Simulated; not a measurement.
# SiBBr: one candidate of a structure search, part 3 of 4

Where does this trial cell of SiBBr go when cell and atoms are let free, and does the end survive a random kick?

DFT PBE, scalar-relativistic, plane waves, PAW.

**7. Random kick, then relaxation**

Atoms are moved at random (σ = 0.15 Å a coordinate) and the cell is strained at random (σ = 1.5 % a component).

File input.yaml:

```yaml
crystal:
  lattice:
    - [3.5228507581, -0.0473734672, -0.0445057459]
    - [-0.0820532522, 6.1904335497, -0.026966257]
    - [-0.1291320833, -0.0451729149, 10.0992289851]
  atoms:
    - { symbol: Si, position: [1.0330038992, 0.3199160439, 0.1060464476] }
    - { symbol: Si, position: [0.5062096678, 0.7996624684, 0.1029466413] }
    - { symbol: Si, position: [0.4994276431, 0.1517490349, 0.8881964611] }
    - { symbol: Si, position: [0.9665178727, 0.6598068473, 0.8690421724] }
    - { symbol: B, position: [0.941932836, 0.3478612962, 0.8665059214] }
    - { symbol: B, position: [0.4605227101, 0.8472472723, 0.8699892124] }
    - { symbol: B, position: [0.589846098, 0.2189106921, 0.1293805398] }
    - { symbol: B, position: [1.0386584569, 0.6657450419, 0.1617787592] }
    - { symbol: Br, position: [0.4898554617, 0.138434135, 0.3326229854] }
    - { symbol: Br, position: [1.039988795, 0.6424517713, 0.3371140122] }
    - { symbol: Br, position: [0.9895389301, 0.3536673347, 0.6676346847] }
    - { symbol: Br, position: [0.4444976294, 0.854548062, 0.6687421626] }
basis:
  ecutwfc: 420
kpoints:
  mp_grid: { grid: [6, 4, 2] }
hamiltonian:
  xc: pbe
scf:
  occupations: { method: gaussian, width: 0.2 }
  lower_state_search: "off"
output:
  forces: true
  stress: true
  eigenvalues: true
relax:
  adjacent_minimum: "off"
  f_tol: 0.025
  max_steps: 60
  cell: { stress_tol: 0.25 }
```

Run with:

```sh
> dft run input.yaml --threads 1 --pin off --max-ram 2048MiB --backend cpu --events-out ev --progress --plain --runs-dir out
```

Output:

```text
Warning: RAYON_NUM_THREADS=1 ignored (pool sized by the plan → 1); use --threads N
[... 10 set-up lines as earlier in the session ...]
Crystal: 12 atoms, lattice volume = 220.164 Å³
Basis set: ecut = 420 eV, 4303 PW (Γ), exchange–correlation on 48×90×144 points (8 copies of the dense FFT grid, shifted against one another)
Bands: 40, of which v1, the nominal top of the filled ones, is band 28 counted from 1 (27 counted from 0)
Symmetry: 1 space group operations
Space group: P1 (ITA 1), of the structure as read, at distance tolerance 6.0e-5 Å
k-points: 28 of 48 (time reversal used)
[... 10 set-up lines as earlier in the session ...]
SCF iter   1: F=—  HF=-14294.247570 eV  |F-HF|=—  |Δ(HF+E_count)|=         —  Δρ=6.09e-3  dr2=3.00e-1  ethr=1.77e-3  ⟨swp⟩=9.4  Hψ=6635  notcnv=0
preconditioner: auto → Kerker (q_TF=auto, 2.172 Å⁻¹)  [metal: Δε(μ)=0.012 eV  Ē_g=9.702 eV  σ=0.200 eV  W_gap=0.03  n_scr=44 (ndim 8)  ℏωp=18.7 eV  f_vac=0.009  D(μ)=2.28/eV (n_scr^D=10)]
SCF iter   2: F=—  HF=-14294.218511 eV  |F-HF|=—  |Δ(HF+E_count)|=   2.91e-2  Δρ=3.30e-3  dr2=8.86e-2  ethr=5.35e-4  ⟨swp⟩=1.0  Hψ=1344  notcnv=0
SCF iter   3: F=—  HF=-14294.205623 eV  |F-HF|=—  |Δ(HF+E_count)|=   1.29e-2  Δρ=7.92e-4  dr2=1.04e-2  ethr=1.58e-4  ⟨swp⟩=2.6  Hψ=1668  notcnv=0
SCF iter   4: F=—  HF=-14294.204602 eV  |F-HF|=—  |Δ(HF+E_count)|=   1.02e-3  Δρ=3.73e-4  dr2=2.72e-3  ethr=1.86e-5  ⟨swp⟩=1.3  Hψ=1077  notcnv=0
SCF iter   5: F=—  HF=-14294.204288 eV  |F-HF|=—  |Δ(HF+E_count)|=   3.14e-4  Δρ=1.73e-4  dr2=3.33e-4  ethr=4.86e-6  ⟨swp⟩=2.1  Hψ=1582  notcnv=0
SCF iter   6: F=—  HF=-14294.204269 eV  |F-HF|=—  |Δ(HF+E_count)|=   1.84e-5  Δρ=5.48e-5  dr2=4.25e-5  ethr=5.94e-7  ⟨swp⟩=2.5  Hψ=1699  notcnv=0
SCF iter   7: F=—  HF=-14294.204310 eV  |F-HF|=—  |Δ(HF+E_count)|=   4.06e-5  Δρ=2.31e-5  dr2=7.77e-6  ethr=7.59e-8  ⟨swp⟩=2.8  Hψ=1761  notcnv=0
SCF iter   8: F=—  HF=-14294.204311 eV  |F-HF|=—  |Δ(HF+E_count)|=   7.98e-7  Δρ=9.89e-6  dr2=7.89e-7  ethr=1.39e-8  ⟨swp⟩=2.5  Hψ=1565  notcnv=0
SCF iter   9: F=-14294.204311 eV  HF=-14294.204311 eV  |F-HF|=4.36e-9  |Δ(HF+E_count)|=   1.63e-7  Δρ=3.02e-6  dr2=5.05e-8  ethr=1.79e-10  ⟨swp⟩=12.8  Hψ=6904  notcnv=0
SCF 1 converged in 9 iterations: F = -14294.204311 eV  dr2 = 5.05e-8
relax step   1: F+E_penalty+E_count = -14294.20431076 eV  Δ(F+E_penalty+E_count) = +0.000e0 eV  max|allowed force component| = 7.409e0 eV/Å  Δτ_max = 0.0000 Å  P = +7.016 GPa  Ω = 220.164 Å³  (9 SCF iters, dr2 threshold 1.00e-7 eV, accepted)
Crystal: 12 atoms, lattice volume = 218.436 Å³
Basis set: ecut = 420 eV, 4261 PW (Γ), exchange–correlation on 48×90×144 points (8 copies of the dense FFT grid, shifted against one another)
[... 2 set-up lines as earlier in the session ...]
iter 1 solved again at ethr=8.14e-4 eV; its pass at ethr=3.10e-3 eV (dr2=4.56e-1 eV) is discarded
SCF iter   1: F=—  HF=-14296.676160 eV  |F-HF|=—  |Δ(HF+E_count)|=         —  Δρ=1.14e-2  dr2=4.72e-1  ethr=8.14e-4  ⟨swp⟩=1.1  Hψ=6903  notcnv=0
preconditioner: auto → Kerker (q_TF=auto, 2.175 Å⁻¹)  [metal: Δε(μ)=0.046 eV  Ē_g=9.565 eV  σ=0.200 eV  W_gap=0.13  n_scr=44 (ndim 8)  ℏωp=18.8 eV  f_vac=0.006  D(μ)=2.35/eV (n_scr^D=10)]
SCF iter   2: F=—  HF=-14296.609055 eV  |F-HF|=—  |Δ(HF+E_count)|=   6.71e-2  Δρ=6.33e-3  dr2=1.64e-1  ethr=8.14e-4  ⟨swp⟩=1.3  Hψ=1161  notcnv=0
SCF iter   3: F=—  HF=-14296.580102 eV  |F-HF|=—  |Δ(HF+E_count)|=   2.90e-2  Δρ=1.04e-3  dr2=1.58e-2  ethr=2.92e-4  ⟨swp⟩=2.3  Hψ=1767  notcnv=0
SCF iter   4: F=—  HF=-14296.578331 eV  |F-HF|=—  |Δ(HF+E_count)|=   1.77e-3  Δρ=4.63e-4  dr2=4.46e-3  ethr=2.82e-5  ⟨swp⟩=1.9  Hψ=1478  notcnv=0
SCF iter   5: F=—  HF=-14296.577814 eV  |F-HF|=—  |Δ(HF+E_count)|=   5.17e-4  Δρ=1.92e-4  dr2=2.84e-4  ethr=7.96e-6  ⟨swp⟩=2.4  Hψ=1865  notcnv=0
SCF iter   6: F=—  HF=-14296.577872 eV  |F-HF|=—  |Δ(HF+E_count)|=   5.78e-5  Δρ=5.25e-5  dr2=2.39e-5  ethr=5.06e-7  ⟨swp⟩=2.3  Hψ=1923  notcnv=0
SCF iter   7: F=—  HF=-14296.577875 eV  |F-HF|=—  |Δ(HF+E_count)|=   2.75e-6  Δρ=1.93e-5  dr2=2.51e-6  ethr=4.27e-8  ⟨swp⟩=2.8  Hψ=1965  notcnv=0
SCF iter   8: F=-14296.577875 eV  HF=-14296.577875 eV  |F-HF|=7.57e-8  |Δ(HF+E_count)|=   3.85e-7  Δρ=5.34e-6  dr2=2.20e-7  ethr=2.14e-9  ⟨swp⟩=10.2  Hψ=5950  notcnv=0
SCF 2 converged in 8 iterations: F = -14296.577875 eV  dr2 = 2.20e-7
relax step   2: F+E_penalty+E_count = -14296.57787504 eV  Δ(F+E_penalty+E_count) = -2.374e0 eV  max|allowed force component| = 3.530e0 eV/Å  Δτ_max = 0.1948 Å  P = +2.138 GPa  Ω = 218.436 Å³  energy of the carried Pulay correction = +6.184e-4 eV  (8 SCF iters, dr2 threshold 1.20e-6 eV, accepted)
Crystal: 12 atoms, lattice volume = 217.095 Å³
Basis set: ecut = 420 eV, 4247 PW (Γ), exchange–correlation on 48×90×144 points (8 copies of the dense FFT grid, shifted against one another)
iter 1 solved again at ethr=1.49e-3 eV; its pass at ethr=3.10e-3 eV (dr2=8.37e-1 eV) is discarded
SCF iter   1: F=—  HF=-14298.133514 eV  |F-HF|=—  |Δ(HF+E_count)|=         —  Δρ=1.63e-2  dr2=8.67e-1  ethr=1.49e-3  ⟨swp⟩=1.0  Hψ=7010  notcnv=0
preconditioner: auto → Kerker (q_TF=auto, 2.177 Å⁻¹)  [metal: Δε(μ)=0.051 eV  Ē_g=9.640 eV  σ=0.200 eV  W_gap=0.14  n_scr=46 (ndim 8)  ℏωp=18.9 eV  f_vac=0.007  D(μ)=1.64/eV (n_scr^D=4)]
SCF iter   2: F=—  HF=-14297.982517 eV  |F-HF|=—  |Δ(HF+E_count)|=   1.51e-1  Δρ=9.08e-3  dr2=2.88e-1  ethr=1.49e-3  ⟨swp⟩=1.1  Hψ=1122  notcnv=0
SCF iter   3: F=—  HF=-14297.922241 eV  |F-HF|=—  |Δ(HF+E_count)|=   6.03e-2  Δρ=1.08e-3  dr2=7.33e-3  ethr=5.14e-4  ⟨swp⟩=2.4  Hψ=1736  notcnv=0
SCF iter   4: F=—  HF=-14297.921261 eV  |F-HF|=—  |Δ(HF+E_count)|=   9.80e-4  Δρ=3.69e-4  dr2=2.59e-3  ethr=1.31e-5  ⟨swp⟩=2.0  Hψ=1663  notcnv=0
SCF iter   5: F=—  HF=-14297.921006 eV  |F-HF|=—  |Δ(HF+E_count)|=   2.55e-4  Δρ=1.69e-4  dr2=3.58e-4  ethr=4.63e-6  ⟨swp⟩=2.3  Hψ=1683  notcnv=0
SCF iter   6: F=—  HF=-14297.921030 eV  |F-HF|=—  |Δ(HF+E_count)|=   2.44e-5  Δρ=5.81e-5  dr2=2.91e-5  ethr=6.40e-7  ⟨swp⟩=2.3  Hψ=1801  notcnv=0
SCF iter   7: F=—  HF=-14297.921030 eV  |F-HF|=—  |Δ(HF+E_count)|=   3.02e-7  Δρ=2.08e-5  dr2=3.18e-6  ethr=5.20e-8  ⟨swp⟩=2.3  Hψ=1735  notcnv=0
SCF iter   8: F=-14297.921030 eV  HF=-14297.921031 eV  |F-HF|=5.12e-8  |Δ(HF+E_count)|=   6.69e-7  Δρ=7.17e-6  dr2=2.88e-7  ethr=2.14e-9  ⟨swp⟩=10.9  Hψ=6140  notcnv=0
SCF 3 converged in 8 iterations: F = -14297.921030 eV  dr2 = 2.88e-7
relax step   3: F+E_penalty+E_count = -14297.92103045 eV  Δ(F+E_penalty+E_count) = -1.343e0 eV  max|allowed force component| = 1.207e0 eV/Å  Δτ_max = 0.1949 Å  P = +0.365 GPa  Ω = 217.095 Å³  energy of the carried Pulay correction = +1.102e-3 eV  (8 SCF iters, dr2 threshold 1.20e-6 eV, accepted)
[... from here on, the SCF cycles and remarks between the steps are left out ...]
relax step   4: F+E_penalty+E_count = -14298.45928209 eV  Δ(F+E_penalty+E_count) = -5.383e-1 eV  max|allowed force component| = 7.044e-1 eV/Å  Δτ_max = 0.2000 Å  P = -0.091 GPa  Ω = 216.864 Å³  energy of the carried Pulay correction = +1.186e-3 eV  (7 SCF iters, dr2 threshold 1.20e-6 eV, accepted)
relax step   5: F+E_penalty+E_count = -14298.67724863 eV  Δ(F+E_penalty+E_count) = -2.180e-1 eV  max|allowed force component| = 6.323e-1 eV/Å  Δτ_max = 0.2000 Å  P = -0.477 GPa  Ω = 217.247 Å³  energy of the carried Pulay correction = +1.047e-3 eV  (7 SCF iters, dr2 threshold 1.20e-6 eV, accepted)
relax step   6: F+E_penalty+E_count = -14298.79820776 eV  Δ(F+E_penalty+E_count) = -1.210e-1 eV  max|allowed force component| = 3.122e-1 eV/Å  Δτ_max = 0.1909 Å  P = -0.537 GPa  Ω = 218.425 Å³  energy of the carried Pulay correction = +6.225e-4 eV  (7 SCF iters, dr2 threshold 1.20e-6 eV, accepted)
relax step   7: F+E_penalty+E_count = -14298.83531360 eV  Δ(F+E_penalty+E_count) = -3.711e-2 eV  max|allowed force component| = 3.252e-1 eV/Å  Δτ_max = 0.1144 Å  P = -0.175 GPa  Ω = 222.365 Å³  energy of the carried Pulay correction = -7.806e-4 eV  (7 SCF iters, dr2 threshold 1.20e-6 eV, accepted)
relax step   8: F+E_penalty+E_count = -14298.83337597 eV  Δ(F+E_penalty+E_count) = +1.938e-3 eV  max|allowed force component| = 2.458e-1 eV/Å  Δτ_max = 0.0505 Å  P = +0.447 GPa  Ω = 221.471 Å³  energy of the carried Pulay correction = -4.646e-4 eV  (6 SCF iters, dr2 threshold 1.20e-6 eV, rejected (line search))
relax step   9: F+E_penalty+E_count = -14298.86097095 eV  Δ(F+E_penalty+E_count) = -2.566e-2 eV  max|allowed force component| = 6.096e-2 eV/Å  Δτ_max = 0.0255 Å  P = -0.011 GPa  Ω = 222.679 Å³  energy of the carried Pulay correction = -8.915e-4 eV  (8 SCF iters, accepted)
relax step  10: F+E_penalty+E_count = -14298.86195556 eV  Δ(F+E_penalty+E_count) = -9.846e-4 eV  max|allowed force component| = 1.616e-2 eV/Å  Δτ_max = 0.0189 Å  P = +0.032 GPa  Ω = 223.255 Å³  energy of the carried Pulay correction = -1.094e-3 eV  (6 SCF iters, dr2 threshold 2.32e-7 eV, accepted)
[... 1 set-up line as earlier in the session ...]
iter 1 solved again at ethr=2.93e-6 eV; its pass at ethr=3.10e-3 eV (dr2=1.64e-3 eV) is discarded
SCF iter   1: F=—  HF=-14298.863966 eV  |F-HF|=—  |Δ(HF+E_count)|=         —  Δρ=6.50e-5  dr2=9.82e-7  ethr=2.93e-6  ⟨swp⟩=3.5  Hψ=9393  notcnv=0
eigensolver tolerance schedule: the retry pair's looser diagonalisation over-reported the residual by 1668.59 of it (diagonalisation noise at an unbounded share of the residual, at the tolerance the schedule requests for it); recorded, not acted on — ethr = c·dr2/N_el stays at c = 1.0e-1
preconditioner: auto → Resta (q_TF=auto, 2.167 Å⁻¹)  ε∞=4.5  [insulator: Δε(μ)=0.749 eV  Ē_g=9.966 eV  σ=0.200 eV  W_gap=0.99  n_scr=46 (ndim 8)  ℏωp=18.6 eV  f_vac=0.042  D(μ)=0.02/eV (n_scr^D=0)  ε∞_Penn≈4.5]
SCF iter   2: F=—  HF=-14298.864005 eV  |F-HF|=—  |Δ(HF+E_count)|=   3.90e-5  Δρ=3.45e-5  dr2=2.81e-7  ethr=1.75e-9  ⟨swp⟩=3.7  Hψ=2675  notcnv=0
SCF iter   3: F=—  HF=-14298.864009 eV  |F-HF|=—  |Δ(HF+E_count)|=   3.10e-6  Δρ=3.68e-6  dr2=3.34e-8  ethr=5.01e-10  ⟨swp⟩=2.0  Hψ=1816  notcnv=0
SCF iter   4: F=-14298.864009 eV  HF=-14298.864009 eV  |F-HF|=2.47e-10  |Δ(HF+E_count)|=   1.18e-8  Δρ=1.12e-6  dr2=2.35e-9  ethr=5.36e-12  ⟨swp⟩=6.8  Hψ=6066  notcnv=0
SCF 11 converged in 4 iterations: F = -14298.864009 eV  dr2 = 2.35e-9
relax step  11: F+E_penalty+E_count = -14298.86400860 eV  Δ(F+E_penalty+E_count) = -2.053e-3 eV  max|allowed force component| = 1.589e-2 eV/Å  Δτ_max = 0.0000 Å  P = +0.040 GPa  Ω = 223.255 Å³  stress off target by 1.23e-1 GPa  SCF on the basis re-selected at this cell (its energy is not comparable with the rows above)  (4 SCF iters)
basis re-selected at this cell: Δ(F+E_penalty+E_count) = -2.053e-3 eV, ΔP = +0.009 GPa vs the last step (what re-selecting the basis moved, of the pressure what is left beyond the Pulay correction that the steps carried, after the strain that the cell walked since its last selection, with what the two solves' SCF thresholds leave and, on support functions, any second-order correction that the steps lacked; it is no measure of the basis error at this ecutwfc). This SCF's stress stands 1.23e-1 GPa from its target on what of the cell is left free (relax.cell.stress_tol is 2.50e-1 GPa) and its largest allowed force component is 1.59e-2 eV/Å (relax.f_tol is 2.50e-2 eV/Å): within both
SCF converged after 4 iterations
Free energy (F): -14298.864009 eV
Harris-Foulkes:  -14298.864009 eV  (|F-HF|=2.47e-10)
Internal energy: -14298.863624 eV  (E = F + TS)
E sigma→0 (E₀):  -14298.863816 eV
Entropy (-TS):   -0.000385 eV (-0.032 meV/atom)
Fermi energy:    5.685879 eV
--- Per-component energies (eV) ---
  E_band       = -28.363773
  E_kinetic    = 884.599342
  E_local      = -1403.905456  (includes V_loc(G=0)·N_el)
  E_nonlocal   = 429.577987
  E_hartree    = 439.368017
  E_xc         = -1404.678979
  E_vxc        = -750.835346  (∫ρ·V_xc dr)
  E_paw        = -11351.501540  (= ΣΔE_a)
  E_vpaw       = -66.536826  (= ΣTr[D̂ρ^β])
  E_aug_tail   = 0.000015  (compensation charges beyond the density's cutoff)
  E_ewald      = -1892.323010
  E_smearing   = -0.000385  (= −TS)
  E_closure    = 0.000000  (closes the sum)
  Σ components = -14298.864009   (vs F -14298.864009, Δ=0.00e0)
--- Forces (eV/Å), atoms counted from 1 ---
  atom   1  Si    -0.00887377    -0.01268766    -0.00547547
  atom   2  Si    -0.00255508     0.00141417    -0.00720538
  atom   3  Si     0.00151791     0.00830785     0.01461569
  atom   4  Si     0.00357643     0.00192561     0.01589002
  atom   5  B     -0.00242879    -0.00654833    -0.00223666
  atom   6  B      0.00438335    -0.00760347    -0.00235303
  atom   7  B      0.00591479     0.00309719     0.00254614
  atom   8  B      0.00144778     0.01149946     0.00212075
  atom   9  Br     0.00150853     0.00007038     0.00734932
  atom  10  Br     0.00116327    -0.00105101    -0.00081701
  atom  11  Br     0.00413666     0.01519591    -0.01160929
  atom  12  Br    -0.00979612    -0.01360357    -0.01283047
  max |Σ_I F_I| component: 1.65e-5 eV/Å
--- Stress (GPa, compression-positive) ---
       -0.001414       0.005124       0.002745
        0.005124       0.003474      -0.023007
        0.002746      -0.023006       0.118336
  P = ⅓ Tr σ = 0.0401 GPa (0.401 kbar)
--- Band table (eV; the first three rows and the last of 28) ---
  k-point 0: bands = ["-10.5351", "-10.4124", "-9.7918", "-9.7172", "-6.8026", "-4.3550", "-3.6760", "-3.1947", "-1.9508", "-1.1309", "-0.5952", "0.4638", "1.2989", "1.9670", "2.3184", "2.5325", "2.7465", "3.2361", "3.3113", "3.4919", "3.6554", "3.7216", "3.9183", "4.3453", "4.4708", "4.6151", "4.8757", "5.2590", "6.7396", "7.2706", "8.0274", "8.3842", "8.5505", "8.8722", "9.3865", "9.9662", "10.0532", "10.2692", "10.5820", "10.9649"]
  k-point 1: bands = ["-10.4828", "-10.4686", "-9.7916", "-9.7174", "-6.7761", "-4.3602", "-3.7844", "-3.2014", "-1.9132", "-1.0673", "-0.2303", "0.3128", "1.1081", "1.8059", "2.0002", "2.6442", "2.8187", "3.3347", "3.3995", "3.4832", "3.7168", "3.7439", "3.9114", "4.3683", "4.4724", "4.5382", "4.8803", "5.2909", "7.0502", "7.5900", "7.8075", "8.3120", "8.4300", "8.5918", "9.2264", "9.8892", "10.1874", "10.2673", "10.3393", "11.0235"]
  k-point 2: bands = ["-10.4377", "-10.3231", "-9.9128", "-9.8349", "-6.6142", "-5.1706", "-3.5250", "-2.5264", "-1.9684", "-0.4835", "-0.4709", "0.3970", "1.5810", "1.6163", "2.1421", "2.4771", "2.7354", "2.9085", "2.9241", "3.2831", "3.4584", "3.5985", "3.8218", "4.0112", "4.5036", "4.5837", "5.0380", "5.2369", "6.8004", "7.3487", "8.1460", "8.6640", "8.8356", "8.9696", "9.2618", "9.9714", "10.1925", "10.6704", "10.8360", "11.1838"]
  k-point 27: bands = ["-9.8091", "-9.7887", "-9.7786", "-9.7272", "-4.5863", "-4.3587", "-3.2039", "-2.8603", "-1.9237", "-1.7358", "-1.0656", "-1.0335", "0.3252", "0.8643", "1.0110", "1.1162", "1.8047", "1.9964", "2.5455", "2.6427", "2.8198", "2.9466", "2.9591", "3.3879", "3.7392", "4.0505", "4.4707", "4.5205", "6.0396", "7.0689", "7.7986", "7.9592", "8.0669", "8.4517", "8.6048", "10.0024", "10.7648", "11.1763", "11.1791", "11.8290"]
--- Relaxed structure (10 steps of the walk, 9 accepted, 1 SCFs on fresh bases) ---
  F+E_penalty+E_count = -14298.86400860 eV   max|allowed force component| = 1.589e-2 eV/Å   (the final SCF, on the basis selected at the relaxed cell)
  cell:  # Å, volume = 223.2549 Å³
    - [3.568256380451909, 0.0018995456401036425, 0.032768576000042585]
    - [0.003901027635540283, 6.175365716501391, 0.06978713340215945]
    - [0.09267884198956428, 0.11408079637791368, 10.13384120199965]
  atoms:
    - { symbol: Si, position: [1.0564636066985822, 0.38236259150935287, 0.09615368760374937] }
    - { symbol: Si, position: [0.5564128681860385, 0.881977348379541, 0.09626194591868681] }
    - { symbol: Si, position: [0.39571074297111436, 0.1661024647165596, 0.9039488410161293] }
    - { symbol: Si, position: [0.8953674543834836, 0.6661874336107019, 0.9034118216683338] }
    - { symbol: B, position: [0.8831162476232338, 0.3365634041812554, 0.8743442085660272] }
    - { symbol: B, position: [0.38284175961380945, 0.8367107474763356, 0.8744457739169956] }
    - { symbol: B, position: [0.5579842303772243, 0.22272059665887983, 0.1255381936625405] }
    - { symbol: B, position: [1.0579621319141432, 0.7224528405390747, 0.12571184742235092] }
    - { symbol: Br, position: [0.5059194678471177, 0.09093636150377755, 0.3172959025804309] }
    - { symbol: Br, position: [1.006343432020995, 0.5910629845140242, 0.3176604033898247] }
    - { symbol: Br, position: [1.1002385105842707, 0.30100969766867447, 0.6825555979887191] }
    - { symbol: Br, position: [0.6016395477799875, 0.8019135292418217, 0.6826717763662111] }
```

It took 4.6 min on 1 thread of Arm Neoverse V1, shared host; peak memory 0.5 GiB.

Relaxation path:

```
step  E - E(step 1) (eV/cell)  largest force component (eV/Å)  pressure (GPa)  volume (Å³)
   1                   0.0000                          7.4090            7.02       220.16
   2                  -2.3736                          3.5304            2.14       218.44
   3                  -3.7167                          1.2069            0.37       217.09
   4                  -4.2550                          0.7044           -0.09       216.86
   5                  -4.4729                          0.6323           -0.48       217.25
   6                  -4.5939                          0.3122           -0.54       218.43
   7                  -4.6310                          0.3252           -0.17       222.36
   8                  -4.6291                          0.2458            0.45       221.47
   9                  -4.6567                          0.0610           -0.01       222.68
  10                  -4.6576                          0.0162            0.03       223.25
  11                  -4.6597                          0.0159            0.04       223.25
```

Step 1 is the start. Step 11 repeats the geometry before it on a plane-wave basis chosen anew for that cell, so its energy need not be comparable with the rows above. Step 8 was tried and not accepted.

|  | before | after | change |
| --- | --- | --- | --- |
| a (Å) | 3.523 | 3.568 | +1.3 % |
| b (Å) | 6.191 | 6.176 | -0.2 % |
| c (Å) | 10.100 | 10.135 | +0.3 % |
| α (°) | 90.50 | 88.71 | -2.0 % |
| β (°) | 91.45 | 88.95 | -2.7 % |
| γ (°) | 91.53 | 89.93 | -1.7 % |
| volume (Å³/atom) | 18.35 | 18.60 | +1.4 % |
| shortest distance (Å) | 1.689 | 2.048 | +21.2 % |
| space group (0.01 Å) | P1 | P1 | same |

Change from the reference: -118.5 meV/atom, +1.3 % in volume. At a tolerance of 0.1 Å, which suits this loose relaxation, its space group is P1. The end is relaxed again on a finer mesh, to see whether the gain is real. In a metal a coarse mesh leaves noise of tens of meV/atom between unlike cells.

**8. The kicked end on a coarse mesh**

The end of the kicked run is made exact in the group found at a tolerance of 0.05 Å and reduced to its primitive cell.

File input.yaml:

```yaml
crystal:
  lattice:
    - [3.5643261641, 0.0, 0.0]
    - [1.781998549, 3.0914137958, 0.0]
    - [0.1050792995, 0.2750443357, 10.130629312]
  atoms:
    - { symbol: Si, position: [0.6742682675, 0.5613917926, 0.9037921832] }
    - { symbol: Si, position: [0.2293941495, 0.4383159522, 0.0963196687] }
    - { symbol: B, position: [0.5463419278, 0.7803839206, 0.1256050088] }
    - { symbol: B, position: [0.3353864625, 0.2194401003, 0.8743749795] }
    - { symbol: Br, position: [0.4151317769, 0.4028688771, 0.682521847] }
    - { symbol: Br, position: [0.7994774157, 0.5975993574, 0.3173863128] }
basis:
  ecutwfc: 420
kpoints:
  mp_grid: { grid: [6, 6, 2] }
hamiltonian:
  xc: pbe
scf:
  occupations: { method: gaussian, width: 0.1 }
  lower_state_search: "off"
output:
  forces: true
  stress: true
  eigenvalues: true
```

Run with:

```sh
> dft run input.yaml --threads 1 --pin off --max-ram 2048MiB --backend cpu --events-out ev --progress --plain --runs-dir out
```

Output (excerpt; [...] marks lines left out):

```text
Warning: RAYON_NUM_THREADS=1 ignored (pool sized by the plan → 1); use --threads N
[...]
[... 5 set-up lines as earlier in the session ...]
[...]
Crystal: 6 atoms, lattice volume = 111.627 Å³
[...]
  atom   6  Br    -0.00085894     0.00254799     0.01018877
[...]
--- Stress (GPa, compression-positive) ---
       -0.051550       0.000960      -0.020527
        0.000960       0.006478       0.000445
       -0.020527       0.000444       0.115256
  P = ⅓ Tr σ = 0.0234 GPa (0.234 kbar)
--- Band table (eV; the first three rows and the last of 40) ---
  k-point 0: bands = ["-10.5370", "-10.4143", "-6.8015", "-3.6752", "-0.5957", "2.3179", "3.3104", "3.4910", "3.7210", "3.9175", "4.3450", "4.6166", "4.8750", "5.2590", "6.7401", "8.3855", "9.3877", "9.9670", "10.0539"]
[...]
```

Wall time 8.2 s (1 thread of Arm Neoverse V1, shared host); peak memory 0.34 GiB.

From the probe: pressure 0.0 GPa, largest force 0.02 eV/Å, gap on this mesh 0.75 eV. The coarse relaxation is skipped.

(Part 3 of 4 ends here.)
